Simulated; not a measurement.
Molecular dynamics of Al$_{8}$H$_{23}$, charge -1

Input:

```yaml
accuracy: low
crystal:
  lattice:
    - [-4.538286, -2.620181, 4.013258]
    - [4.538286, -2.620181, 4.013258]
    - [0.0, 5.240361, 4.013258]
  atoms:
    - { symbol: Al, position: [0.0, 0.0, 0.0] }
    - { symbol: Al, position: [0.5, 0.5, 0.5] }
    - { symbol: H, position: [0.436, 0.564, 0.75] }
    - { symbol: H, position: [0.75, 0.436, 0.564] }
    - { symbol: H, position: [0.564, 0.75, 0.436] }
    - { symbol: H, position: [0.564, 0.436, 0.25] }
    - { symbol: H, position: [0.25, 0.564, 0.436] }
    - { symbol: H, position: [0.436, 0.25, 0.564] }
    - { symbol: Al, position: [0.5, 0.5, 0.0] }
    - { symbol: Al, position: [0.0, 0.0, 0.5] }
    - { symbol: H, position: [0.936, 0.064, 0.75] }
    - { symbol: H, position: [0.25, 0.936, 0.564] }
    - { symbol: H, position: [0.064, 0.25, 0.436] }
    - { symbol: H, position: [0.064, 0.936, 0.25] }
    - { symbol: H, position: [0.75, 0.064, 0.436] }
    - { symbol: Al, position: [0.5, 0.0, 0.5] }
    - { symbol: Al, position: [0.0, 0.5, 0.0] }
    - { symbol: H, position: [0.936, 0.564, 0.25] }
    - { symbol: H, position: [0.25, 0.436, 0.064] }
    - { symbol: H, position: [0.064, 0.75, 0.936] }
    - { symbol: H, position: [0.064, 0.436, 0.75] }
    - { symbol: H, position: [0.75, 0.564, 0.936] }
    - { symbol: H, position: [0.936, 0.25, 0.064] }
    - { symbol: Al, position: [0.0, 0.5, 0.5] }
    - { symbol: Al, position: [0.5, 0.0, 0.0] }
    - { symbol: H, position: [0.436, 0.064, 0.25] }
    - { symbol: H, position: [0.75, 0.936, 0.064] }
    - { symbol: H, position: [0.564, 0.25, 0.936] }
    - { symbol: H, position: [0.564, 0.936, 0.75] }
    - { symbol: H, position: [0.25, 0.064, 0.936] }
    - { symbol: H, position: [0.436, 0.75, 0.064] }
total_charge: -1
basis:
  ecutwfc: 420.0
kpoints:
  mp_grid: { grid: [2, 2, 2] }
hamiltonian:
  xc: pbesol
scf:
  occupations: { method: fermi_dirac, width: 0.05 }
  lower_state_search: "off"
  convergence: { dr2_threshold: 0.001 }
md:
  timestep: 0.5
  n_steps: 180
  ensemble: nvt_langevin
  temperature: 500.0
  initial_velocities: maxwell_boltzmann
  seed: 755838
  friction: 0.01
```

Run as:

```bash
$ dft run input.yaml --threads 1 --pin off --max-ram 3072MiB --backend cpu --events-out ev --progress --plain --runs-dir out
```

It starts from an unrelaxed structure (largest force component 0.91 eV/Å).

Output, in part (step lines):

```
md step     0: t =     0.00 fs  T =   483.9 K  F+E_penalty+E_count = -4551.60580674 eV  E_kin = 1.938900 eV  (6 SCF iters)
md step     1: t =     0.50 fs  T =   493.6 K  F+E_penalty+E_count = -4551.59400454 eV  E_kin = 1.978024 eV  (3 SCF iters)
md step     2: t =     1.00 fs  T =   490.6 K  F+E_penalty+E_count = -4551.55616136 eV  E_kin = 1.965689 eV  (3 SCF iters)
md step     3: t =     1.50 fs  T =   480.6 K  F+E_penalty+E_count = -4551.49302727 eV  E_kin = 1.925952 eV  (3 SCF iters)
md step     4: t =     2.00 fs  T =   450.7 K  F+E_penalty+E_count = -4551.40750319 eV  E_kin = 1.805918 eV  (3 SCF iters)
md step     5: t =     2.50 fs  T =   426.8 K  F+E_penalty+E_count = -4551.30580800 eV  E_kin = 1.710094 eV  (2 SCF iters)
md step     6: t =     3.00 fs  T =   412.0 K  F+E_penalty+E_count = -4551.19386819 eV  E_kin = 1.650776 eV  (2 SCF iters)
md step     7: t =     3.50 fs  T =   387.3 K  F+E_penalty+E_count = -4551.07897211 eV  E_kin = 1.551967 eV  (2 SCF iters)
[... lines left out ...]
```

The steps, from the saved trajectory:

| time (fs) | T (K) | potential energy less start (eV) |
| --- | --- | --- |
| 0.0 | 484 | 0.000 |
| 3.0 | 412 | 0.412 |
| 6.0 | 304 | 0.925 |
| 9.0 | 291 | 1.025 |
| 12.0 | 289 | 1.196 |
| 15.0 | 343 | 1.077 |
| 18.0 | 469 | 0.754 |
| 21.0 | 429 | 0.946 |
| 24.0 | 388 | 1.261 |
| 27.0 | 334 | 1.480 |
| 30.0 | 311 | 1.696 |
| 33.0 | 336 | 1.633 |
| 36.0 | 375 | 1.471 |
| 39.0 | 371 | 1.424 |
| 42.0 | 365 | 1.413 |
| 45.0 | 386 | 1.319 |
| 48.0 | 426 | 1.182 |
| 51.0 | 447 | 1.181 |
| 54.0 | 443 | 1.199 |
| 57.0 | 432 | 1.252 |
| 60.0 | 390 | 1.497 |
| 63.0 | 431 | 1.466 |
| 66.0 | 476 | 1.198 |
| 69.0 | 488 | 1.064 |
| 72.0 | 432 | 1.205 |
| 75.0 | 393 | 1.299 |
| 78.0 | 454 | 1.274 |
| 81.0 | 464 | 1.275 |
| 84.0 | 523 | 1.173 |
| 87.0 | 531 | 1.266 |
| 90.0 | 499 | 1.489 |

All steps were run. The mean temperature of the second half is 10 % below the set value. A run of 0.09 ps of so small a system gives no equilibrium averages. The SCF threshold is loose, so the forces are noisy. Limits of this set-up: coarse k mesh, low accuracy level, charged cell in a uniform background, uncorrected.

Mean squared displacements from the first frame to the last, about the centre of mass: Al 0.09 Å², H 0.09 Å².

Last frame:

```xyz
31
Lattice="-4.5383 -2.6202 4.0133 4.5383 -2.6202 4.0133 0.0000 5.2404 4.0133" Properties=species:S:1:pos:R:3
Al 0.156 -0.071 0.201
Al -0.086 -0.009 6.006
H 0.616 1.167 7.117
H -0.978 -0.341 7.660
H 0.900 -1.353 6.788
H -0.590 -1.419 5.179
H 1.084 0.160 4.879
H -1.076 1.081 5.184
Al 0.075 -2.679 4.120
Al -0.089 2.403 2.200
H -4.112 1.404 7.081
H 2.899 -0.262 7.054
H 0.884 1.419 3.188
H 4.015 -1.608 5.104
H -3.185 0.032 5.171
Al -2.455 1.094 4.068
Al 2.357 -1.201 2.367
H -1.931 -2.301 7.059
H 0.602 -1.422 2.968
H 3.089 2.747 7.294
H 1.877 2.595 5.216
H -1.008 1.687 9.310
H -3.291 -2.952 5.338
Al 2.665 1.078 4.650
Al -2.378 -1.551 1.992
H -1.814 -0.204 3.092
H 0.889 -4.177 7.213
H -1.316 2.799 7.149
H 1.578 -0.215 9.205
H -0.980 3.902 4.965
H 1.303 -2.912 5.251
```

Run time: 6.9 min on 1 CPU thread of a shared host.
